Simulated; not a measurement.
Zr2Cd: convergence with n extra bands

The system is Zr2Cd.

```
Cd Zr
1.0
     0.00000    2.18834    6.99984
     2.18232    0.00000    6.99984
     2.18232    2.18834    0.00000
Cd Zr
1 2
Direct
  0.49932 0.49834 0.49704
  0.84459 0.81545 0.17291
  0.17983 0.16212 0.84610
```

The cell comes from a database or a generator and needn't be the stable form of this composition.

The cell isn't the ideal one: atoms moved at random, drawn with an rms of 0.05 Å.

| Item | Value |
| --- | --- |
| Program | unnamed code |
| Task | convergence study |
| Functional | PBEsol |
| Potentials or basis | built-in PAW |
| Cutoff | 420 eV (not typed: the program's choice for these potentials) |
| k mesh | 6 × 6 × 6 |
| Occupations | gaussian, width 0.05 eV |
| Spin | no spin polarisation |

These are the settings of the first run; the series varies n extra bands, with any setting tied to it.

Hardware: 2 threads of AMD EPYC 9R45 96-Core Processor (Zen 5) (shared host).

| n extra bands | energy less the tightest run, at zero smearing (meV/atom) | SCF cycles | CPU time (s) | peak memory (GiB) |
| --- | --- | --- | --- | --- |
| 1 | 0.00 | 7 | 6.1 | 0.5 |
| 2 | 0.00 | 7 | 5 | 0.5 |
| 4 | 0.00 | 7 | 5.2 | 0.52 |
| 8 | 0.00 | 6 | 5.8 | 0.55 |
| 16 | 0.00 | 6 | 7 | 0.58 |
| 32 | 0.00 | 6 | 10 | 0.68 |

Against the tightest run, the energy stays within 1 meV/atom from 1 on. The tightest run that finished is the yardstick and may itself not be fully converged.
